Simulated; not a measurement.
# CoH (singlet): one geometry, many settings, part 2 of 2

Gaussian basis; the settings change from run to run. Earlier steps stand in the parts before.

**4. CCSDT(Q)/B on UHF/def2-SVP**

in.yaml reads:

```yaml
crystal:
  periodic: [false, false, false]
  atoms:
    - {symbol: Co, position_ang: [0.000000, 0.000000, 0.000000]}
    - {symbol: H, position_ang: [0.000000, 0.000000, 1.524200]}
basis:
  gaussian: {orbitals: def2-SVP}
magnetization: {spin_polarized: true, initial_magnetization: 0}
hamiltonian: {pseudopotentials: {relativity: none}}
correlation: {method: ccsdt_q_b, electrons: outside_noble_gas}
```

Run with:

```bash
> dft run in.yaml --threads 1 --pin off --events-out ev --progress --plain --max-ram 2393MiB
```

Log:

```text
Functional definition: HF
  name "HF"
  cite "Fock, Z. Phys. 61, 126 (1930) doi:10.1007/BF01340294"
  parent pbe
  exchange = exact_x
  correlation = 0
629 factors; integrals over basis functions are off by at most 1.2e-7 eV
mean field evaluation 1: about -37578.3604 eV, gradient 6.3e1 eV
mean field evaluation 2: about -37578.3801 eV, gradient 6.3e1 eV
mean field evaluation 4: about -37592.2226 eV, gradient 1.3e1 eV
mean field evaluation 8: about -37593.8900 eV, gradient 2.4e-1 eV
mean field evaluation 16: about -37593.8909 eV, gradient 2.4e-6 eV
mean field evaluation 32: about -37596.2635 eV, gradient 5.5e-1 eV
mean field evaluation 64: about -37596.0926 eV, gradient 1.6e0 eV
mean field evaluation 96: about -37596.3826 eV, gradient 8.8e-1 eV
mean field evaluation 128: about -37596.4969 eV, gradient 4.6e0 eV
mean field evaluation 160: about -37534.2903 eV, gradient 1.3e2 eV
mean field evaluation 192: about -37584.8412 eV, gradient 4.5e1 eV
mean field evaluation 224: about -37597.1864 eV, gradient 6.0e-6 eV
mean field evaluation 256: about -37596.9316 eV, gradient 9.6e-2 eV
mean field evaluation 288: about -37595.5100 eV, gradient 2.3e-6 eV
mean field evaluation 320: about -37597.1725 eV, gradient 2.7e0 eV
mean field evaluation 352: about -37597.1664 eV, gradient 3.1e0 eV
mean field evaluation 384: about -37596.9622 eV, gradient 1.2e0 eV
mean field evaluation 416: about -37595.9656 eV, gradient 1.8e0 eV
mean field evaluation 448: about -37597.0187 eV, gradient 7.5e-1 eV
mean field evaluation 480: about -37593.2287 eV, gradient 2.3e1 eV
mean field evaluation 512: about -37597.1620 eV, gradient 2.6e0 eV
mean field evaluation 544: about -37597.1566 eV, gradient 1.9e-1 eV
mean field evaluation 576: about -37595.9771 eV, gradient 1.9e0 eV
mean field evaluation 608: about -37597.1895 eV, gradient 3.0e-1 eV
mean field evaluation 640: about -37597.1844 eV, gradient 2.7e-6 eV
mean field evaluation 672: about -37596.5991 eV, gradient 1.3e0 eV
mean field evaluation 704: about -37596.7957 eV, gradient 6.7e-1 eV
mean field evaluation 736: about -37597.1021 eV, gradient 2.1e-5 eV
mean field evaluation 768: about -37593.2449 eV, gradient 1.8e1 eV
mean field evaluation 800: about -37596.0719 eV, gradient 2.1e-1 eV
mean field evaluation 832: about -37596.2629 eV, gradient 2.6e0 eV
mean field evaluation 864: about -37596.1542 eV, gradient 7.4e-1 eV
mean field evaluation 896: about -37593.7142 eV, gradient 7.4e0 eV
mean field evaluation 928: about -37594.0017 eV, gradient 6.6e-1 eV
mean field evaluation 960: about -37593.9817 eV, gradient 2.2e0 eV
mean field evaluation 992: about -37593.9630 eV, gradient 3.0e-1 eV
mean field evaluation 1024: about -37596.9065 eV, gradient 3.5e-1 eV
mean field evaluation 1056: about -37597.1021 eV, gradient 4.4e-3 eV
mean field evaluation 1088: about -37596.9453 eV, gradient 6.8e-1 eV
mean field evaluation 1120: about -37597.1744 eV, gradient 1.9e0 eV
mean field evaluation 1152: about -37596.2224 eV, gradient 3.6e0 eV
mean field evaluation 1184: about -37596.2414 eV, gradient 2.6e0 eV
mean field evaluation 1216: about -37597.1021 eV, gradient 6.0e-3 eV
mean field evaluation 1248: about -37596.9552 eV, gradient 3.9e-1 eV
mean field evaluation 1280: about -37596.6871 eV, gradient 4.2e-1 eV
mean field evaluation 1312: about -37597.1904 eV, gradient 2.0e-2 eV
mean field evaluation 1344: about -37597.1848 eV, gradient 2.9e-2 eV
mean field evaluation 1376: about -37596.9763 eV, gradient 2.6e0 eV
mean field evaluation 1408: about -37596.8731 eV, gradient 1.3e0 eV
mean field evaluation 1440: about -37597.0501 eV, gradient 1.6e-1 eV
mean field evaluation 1472: about -37595.9217 eV, gradient 3.3e0 eV
mean field evaluation 1504: about -37596.1166 eV, gradient 3.1e0 eV
mean field evaluation 1536: about -37596.1086 eV, gradient 4.6e-2 eV
mean field evaluation 1568: about -37595.7014 eV, gradient 4.0e-2 eV
mean field evaluation 1600: about -37596.1343 eV, gradient 2.1e-1 eV
mean field evaluation 1632: about -37596.3241 eV, gradient 3.3e-1 eV
mean field evaluation 1664: about -37595.8973 eV, gradient 1.3e0 eV
mean field evaluation 1696: about -37595.3497 eV, gradient 5.2e0 eV
mean field evaluation 1728: about -37595.1009 eV, gradient 8.5e-1 eV
mean field evaluation 1760: about -37595.5263 eV, gradient 3.7e-1 eV
mean field evaluation 1792: about -37595.6622 eV, gradient 8.8e-1 eV
mean field evaluation 1824: about -37595.4767 eV, gradient 3.5e-1 eV
mean field evaluation 1856: about -37596.1244 eV, gradient 2.7e-1 eV
mean field evaluation 1888: about -37595.7538 eV, gradient 3.1e0 eV
mean field evaluation 1920: about -37595.3863 eV, gradient 1.3e0 eV
mean field evaluation 1952: about -37596.6990 eV, gradient 1.6e-1 eV
mean field evaluation 1984: about -37596.8107 eV, gradient 7.6e-2 eV
mean field evaluation 2016: about -37596.6399 eV, gradient 1.4e-1 eV
mean field evaluation 2048: about -37596.8685 eV, gradient 3.9e-1 eV
mean field evaluation 2080: about -37596.2839 eV, gradient 3.6e0 eV
mean field evaluation 2112: about -37596.8926 eV, gradient 1.8e-2 eV
mean field evaluation 2144: about -37596.0157 eV, gradient 1.8e0 eV
mean field evaluation 2176: about -37596.0883 eV, gradient 4.2e-2 eV
mean field evaluation 2208: about -37596.0074 eV, gradient 5.3e0 eV
mean field evaluation 2240: about -37594.8985 eV, gradient 2.1e1 eV
mean field evaluation 2272: about -37596.2655 eV, gradient 2.7e-1 eV
mean field evaluation 2304: about -37596.1245 eV, gradient 6.0e-2 eV
mean field evaluation 2336: about -37584.6792 eV, gradient 3.0e1 eV
mean field evaluation 2368: about -37592.6606 eV, gradient 2.2e1 eV
mean field evaluation 2400: about -37592.9327 eV, gradient 2.1e1 eV
mean field evaluation 2432: about -37593.3931 eV, gradient 2.4e1 eV
mean field evaluation 2464: about -37590.4819 eV, gradient 4.1e1 eV
mean field evaluation 2496: about -37593.1353 eV, gradient 2.2e1 eV
mean field evaluation 2528: about -37592.6057 eV, gradient 2.0e1 eV
mean field evaluation 2560: about -37597.1844 eV, gradient 3.1e-6 eV
mean field evaluation 2592: about -37595.1208 eV, gradient 1.5e1 eV
mean field evaluation 2624: about -37596.8926 eV, gradient 5.2e-4 eV
mean field evaluation 2656: about -37595.5100 eV, gradient 2.4e-6 eV
mean field -37597.19040025 eV, -1381.6712629184 hartree, gradient 1.9e-6 eV, S^2 1.931559; 52 other end points of the search recorded, 0 dependent functions left out
determinant -37597.19040025 eV, -1381.6712629184 hartree, with singles and doubles -37602.73997975 eV, -1381.8752062031 hartree
determinant -37597.18641129 eV, -1381.6711163266 hartree, with singles and doubles -37602.68932951 eV, -1381.8733448411 hartree
determinant -37597.18441441 eV, -1381.6710429427 hartree, with singles and doubles -37602.76437641 eV, -1381.8761027641 hartree
determinant -37597.10213411 eV, -1381.6680191976 hartree, with singles and doubles -37602.69199113 eV, -1381.8734426541 hartree
determinant -37597.10213356 eV, -1381.6680191773 hartree, with singles and doubles -37602.69253858 eV, -1381.8734627725 hartree
determinant -37597.06844637 eV, -1381.6667811956 hartree, with singles and doubles -37602.09722240 eV, -1381.8515853062 hartree
determinant -37597.00172910 eV, -1381.6643293812 hartree, with singles and doubles -37602.60239391 eV, -1381.8701500169 hartree
determinant -37596.97576979 eV, -1381.6633753944 hartree, with singles and doubles -37602.05220131 eV, -1381.8499308118 hartree
determinant -37596.95534960 eV, -1381.6626249661 hartree, with singles and doubles -37602.44725047 eV, -1381.8644486006 hartree
determinant -37596.89259940 eV, -1381.6603189388 hartree, with singles and doubles -37602.01730311 eV, -1381.8486483265 hartree
determinant -37596.81072925 eV, -1381.6573102662 hartree, with singles and doubles -37601.79875223 eV, -1381.8406167299 hartree
determinant -37596.69979335 eV, -1381.6532334472 hartree, with singles and doubles -37601.74725516 eV, -1381.8387242476 hartree
determinant -37596.64057532 eV, -1381.6510572247 hartree, with singles and doubles -37601.69553700 eV, -1381.8368236400 hartree
determinant -37596.32456226 eV, -1381.6394439589 hartree, with singles and doubles -37602.26624606 eV, -1381.8577968111 hartree
determinant -37596.30989054 eV, -1381.6389047831 hartree, with singles and doubles -37602.87195386 eV, -1381.8800561622 hartree
determinant -37596.30974715 eV, -1381.6388995136 hartree, with singles and doubles -37602.87212906 eV, -1381.8800626009 hartree
determinant -37596.26166074 eV, -1381.6371323706 hartree, with singles and doubles -37602.76282003 eV, -1381.8760455681 hartree
determinant -37596.24375609 eV, -1381.6364743872 hartree, with singles and doubles -37602.77487151 eV, -1381.8764884516 hartree
determinant -37596.12454189 eV, -1381.6320933458 hartree, with singles and doubles -37602.72930142 eV, -1381.8748137817 hartree
determinant -37596.12245712 eV, -1381.6320167321 hartree, with singles and doubles -37601.24769237 eV, -1381.8203656534 hartree
determinant -37596.10972275 eV, -1381.6315487528 hartree, with singles and doubles -37602.43473133 eV, -1381.8639885308 hartree
determinant -37596.08834472 eV, -1381.6307631245 hartree, with singles and doubles -37601.52241742 eV, -1381.8304616128 hartree
determinant -37596.07221476 eV, -1381.6301703596 hartree, with singles and doubles -37602.39917819 eV, -1381.8626819768 hartree
determinant -37595.70311435 eV, -1381.6166061697 hartree, with singles and doubles -37601.27434672 eV, -1381.8213451829 hartree
determinant -37595.68802649 eV, -1381.6160517010 hartree, with singles and doubles -37601.26719534 eV, -1381.8210823743 hartree
determinant -37595.50999714 eV, -1381.6095092429 hartree, with singles and doubles -37600.51938328 eV, -1381.7936007882 hartree
determinant -37595.50725005 eV, -1381.6094082891 hartree, with singles and doubles -37600.57790502 eV, -1381.7957514223 hartree
determinant -37593.89088723 eV, -1381.5500080511 hartree, with singles and doubles -37600.41401990 eV, -1381.7897287555 hartree
determinant -37597.19040025 eV, -1381.6712629184 hartree, with singles and doubles -37603.10694560 eV, -1381.8886919496 hartree
determinant -37597.18641129 eV, -1381.6711163266 hartree, with singles and doubles -37603.03835915 eV, -1381.8861714441 hartree
determinant -37597.18441441 eV, -1381.6710429427 hartree, with singles and doubles -37603.12712447 eV, -1381.8894335093 hartree
determinant -37597.10213411 eV, -1381.6680191976 hartree, with singles and doubles -37603.02989486 eV, -1381.8858603869 hartree
determinant -37597.10213356 eV, -1381.6680191773 hartree, with singles and doubles -37603.03057752 eV, -1381.8858854741 hartree
determinant -37597.00172910 eV, -1381.6643293812 hartree, with singles and doubles -37603.00272355 eV, -1381.8848618597 hartree
determinant -37596.95534960 eV, -1381.6626249661 hartree, with singles and doubles -37602.79232775 eV, -1381.8771299567 hartree
determinant -37596.30989054 eV, -1381.6389047831 hartree, with singles and doubles -37603.10971384 eV, -1381.8887936805 hartree
determinant -37596.30974715 eV, -1381.6388995136 hartree, with singles and doubles -37603.10990453 eV, -1381.8888006881 hartree
determinant -37596.26166074 eV, -1381.6371323706 hartree, with singles and doubles -37602.99743806 eV, -1381.8846676216 hartree
determinant -37596.24375609 eV, -1381.6364743872 hartree, with singles and doubles -37602.99250829 eV, -1381.8844864559 hartree
determinant -37596.12454189 eV, -1381.6320933458 hartree, with singles and doubles -37602.98800415 eV, -1381.8843209317 hartree
determinant -37596.10972275 eV, -1381.6315487528 hartree, with singles and doubles -37602.53277418 eV, -1381.8675915390 hartree
determinant -37596.07221476 eV, -1381.6301703596 hartree, with singles and doubles -37602.51822043 eV, -1381.8670566987 hartree
9 core orbitals not correlated: weight in the atoms' cores, before any rotation towards them, 1.000 or more for the frozen orbitals, at most 0.000 for the correlated occupied ones
reference -37596.30974715 eV, -1381.6388995138 hartree; 5, 5 occupied and 22, 22 virtual orbitals, 629 factors
second order -6.38534372 eV of doubles, -0.00000000 eV of singles
cycle   1  -5.96767357 eV  change    4.2e-1 eV  update   1.2e-1
cycle   2  -6.33056737 eV  change   -3.6e-1 eV  update   8.7e-2
cycle   3  -6.61740575 eV  change   -2.9e-1 eV  update   4.8e-2
cycle   4  -6.72355880 eV  change   -1.1e-1 eV  update   4.3e-2
cycle   5  -6.79316035 eV  change   -7.0e-2 eV  update   3.6e-2
cycle   6  -6.89628430 eV  change   -1.0e-1 eV  update   2.5e-2
cycle   7  -7.00585999 eV  change   -1.1e-1 eV  update   2.2e-2
cycle   8  -7.09661075 eV  change   -9.1e-2 eV  update   2.0e-2
cycle   9  -7.19854238 eV  change   -1.0e-1 eV  update   1.8e-2
cycle  10  -7.44329910 eV  change   -2.4e-1 eV  update   1.6e-2
cycle  11  -7.48607469 eV  change   -4.3e-2 eV  update   1.1e-2
cycle  12  -7.57420616 eV  change   -8.8e-2 eV  update   8.7e-3
cycle  13  -7.59770957 eV  change   -2.4e-2 eV  update   6.9e-3
cycle  14  -7.60325485 eV  change   -5.5e-3 eV  update   5.4e-3
cycle  15  -7.62479593 eV  change   -2.2e-2 eV  update   4.5e-3
cycle  16  -7.64289036 eV  change   -1.8e-2 eV  update   3.7e-3
cycle  17  -7.64338130 eV  change   -4.9e-4 eV  update   3.0e-3
cycle  18  -7.65101413 eV  change   -7.6e-3 eV  update   2.4e-3
cycle  19  -7.65613535 eV  change   -5.1e-3 eV  update   2.1e-3
cycle  20  -7.65199129 eV  change    4.1e-3 eV  update   1.8e-3
cycle  21  -7.65582157 eV  change   -3.8e-3 eV  update   1.6e-3
cycle  22  -7.65633696 eV  change   -5.2e-4 eV  update   1.3e-3
cycle  23  -7.65859620 eV  change   -2.3e-3 eV  update   1.2e-3
cycle  24  -7.65994194 eV  change   -1.3e-3 eV  update   1.1e-3
cycle  25  -7.66072493 eV  change   -7.8e-4 eV  update   1.0e-3
cycle  26  -7.65971766 eV  change    1.0e-3 eV  update   9.9e-4
cycle  27  -7.65928634 eV  change    4.3e-4 eV  update   9.2e-4
cycle  28  -7.65832355 eV  change    9.6e-4 eV  update   8.7e-4
cycle  29  -7.65766965 eV  change    6.5e-4 eV  update   8.3e-4
cycle  30  -7.65744518 eV  change    2.2e-4 eV  update   8.0e-4
cycle  31  -7.65738925 eV  change    5.6e-5 eV  update   7.4e-4
cycle  32  -7.65825167 eV  change   -8.6e-4 eV  update   6.6e-4
cycle  33  -7.65982301 eV  change   -1.6e-3 eV  update   5.9e-4
cycle  34  -7.66152591 eV  change   -1.7e-3 eV  update   5.1e-4
cycle  35  -7.66275085 eV  change   -1.2e-3 eV  update   4.2e-4
cycle  36  -7.66355232 eV  change   -8.0e-4 eV  update   3.7e-4
cycle  37  -7.66386699 eV  change   -3.1e-4 eV  update   3.1e-4
cycle  38  -7.66366562 eV  change    2.0e-4 eV  update   2.7e-4
cycle  39  -7.66342206 eV  change    2.4e-4 eV  update   2.4e-4
cycle  40  -7.66321966 eV  change    2.0e-4 eV  update   2.1e-4
cycle  41  -7.66280765 eV  change    4.1e-4 eV  update   1.8e-4
cycle  42  -7.66259808 eV  change    2.1e-4 eV  update   1.5e-4
cycle  43  -7.66250502 eV  change    9.3e-5 eV  update   1.2e-4
cycle  44  -7.66250605 eV  change   -1.0e-6 eV  update   1.1e-4
cycle  45  -7.66244977 eV  change    5.6e-5 eV  update   9.9e-5
cycle  46  -7.66245348 eV  change   -3.7e-6 eV  update   9.0e-5
cycle  47  -7.66242712 eV  change    2.6e-5 eV  update   8.3e-5
cycle  48  -7.66235571 eV  change    7.1e-5 eV  update   7.5e-5
cycle  49  -7.66230838 eV  change    4.7e-5 eV  update   6.7e-5
cycle  50  -7.66226739 eV  change    4.1e-5 eV  update   6.3e-5
cycle  51  -7.66219722 eV  change    7.0e-5 eV  update   5.9e-5
cycle  52  -7.66213730 eV  change    6.0e-5 eV  update   5.5e-5
cycle  53  -7.66212632 eV  change    1.1e-5 eV  update   5.1e-5
cycle  54  -7.66211664 eV  change    9.7e-6 eV  update   4.7e-5
cycle  55  -7.66211453 eV  change    2.1e-6 eV  update   4.3e-5
cycle  56  -7.66213933 eV  change   -2.5e-5 eV  update   4.0e-5
cycle  57  -7.66217316 eV  change   -3.4e-5 eV  update   3.7e-5
cycle  58  -7.66219338 eV  change   -2.0e-5 eV  update   3.2e-5
cycle  59  -7.66219523 eV  change   -1.8e-6 eV  update   2.8e-5
cycle  60  -7.66220403 eV  change   -8.8e-6 eV  update   2.5e-5
cycle  61  -7.66219929 eV  change    4.7e-6 eV  update   2.3e-5
cycle  62  -7.66219480 eV  change    4.5e-6 eV  update   2.1e-5
cycle  63  -7.66220869 eV  change   -1.4e-5 eV  update   1.8e-5
cycle  64  -7.66221593 eV  change   -7.2e-6 eV  update   1.6e-5
cycle  65  -7.66222622 eV  change   -1.0e-5 eV  update   1.4e-5
cycle  66  -7.66224180 eV  change   -1.6e-5 eV  update   1.2e-5
cycle  67  -7.66225388 eV  change   -1.2e-5 eV  update   1.1e-5
cycle  68  -7.66225911 eV  change   -5.2e-6 eV  update   9.2e-6
cycle  69  -7.66226042 eV  change   -1.3e-6 eV  update   8.0e-6
cycle  70  -7.66226141 eV  change   -9.9e-7 eV  update   7.1e-6
cycle  71  -7.66225931 eV  change    2.1e-6 eV  update   6.5e-6
cycle  72  -7.66225476 eV  change    4.5e-6 eV  update   5.9e-6
cycle  73  -7.66225333 eV  change    1.4e-6 eV  update   5.1e-6
cycle  74  -7.66224960 eV  change    3.7e-6 eV  update   4.5e-6
cycle  75  -7.66224337 eV  change    6.2e-6 eV  update   4.1e-6
cycle  76  -7.66223932 eV  change    4.0e-6 eV  update   3.6e-6
cycle  77  -7.66223298 eV  change    6.3e-6 eV  update   3.2e-6
cycle  78  -7.66222678 eV  change    6.2e-6 eV  update   2.9e-6
cycle  79  -7.66222157 eV  change    5.2e-6 eV  update   2.5e-6
cycle  80  -7.66221825 eV  change    3.3e-6 eV  update   2.3e-6
cycle   1  -7.66221596 eV  update   2.1e-6
cycle   2  -7.66221595 eV  change    1.9e-8 eV  update   2.0e-6
cycle   3  -7.66221580 eV  change    1.5e-7 eV  update   2.0e-6
cycle   4  -7.66221515 eV  change    6.5e-7 eV  update   1.8e-6
cycle   5  -7.66221314 eV  change    2.0e-6 eV  update   1.7e-6
cycle   6  -7.66221179 eV  change    1.4e-6 eV  update   1.5e-6
cycle   7  -7.66221176 eV  change    2.5e-8 eV  update   1.3e-6
cycle   8  -7.66221170 eV  change    6.5e-8 eV  update   1.2e-6
perturbative correction 0.00381930 eV, 0.0001403568 hartree
WARN: in the space of 8 natural orbitals, full CI finds another state of this spin 0.100 eV below this run's state, or below the method's energy where it doesn't find this run's state
WARN: the results are in doubt because among natural orbitals full CI differs from the method by +2.286 eV
Total energy: -37603.96813955 eV, -1381.9203402433 hartree
In doubt: among natural orbitals full CI differs from the method by +2.286 eV
```

It took 3.5 min on 1 thread of AMD EPYC, shared host; peak memory 0.25 GiB.

From the report: ⟨S²⟩ of the determinant 1.005 (pure singlet: 0.00); correlation -7.6584 eV; T1 0.092; largest double amplitude 0.73. The determinant is far from a pure spin state, so its energy mixes those of several spin states (harmless only where they are near-degenerate, as at dissociation). Mind the lines of doubt at the end of the log.

**5. The runs in one table**

 † marks a result that the program doubts.

```csv
level,correlated,functions,energy (eV),time
CCSDT on RHF/def2-SVP,all,36,-37605.7286,2.1 min
CCSD/cc-pVDZ (on PBE0 orbitals) †,outside noble gas,48,-37610.7663,1.8 min
CCSDT(Q)/B on UHF/def2-SVP †,outside noble gas,36,-37603.9681,3.5 min
```

**6. Results**

The summary covers parts 1 to 2.

| quantity | value |
| --- | --- |
| runs | 3 |
| quickest | CCSD/cc-pVDZ (on PBE0 orbitals) †, 1.8 min |
| slowest | CCSDT(Q)/B on UHF/def2-SVP †, 3.5 min |

Total energies in different bases, with other cores or another treatment of relativity can't be set against each other. The times lie within a factor of two.
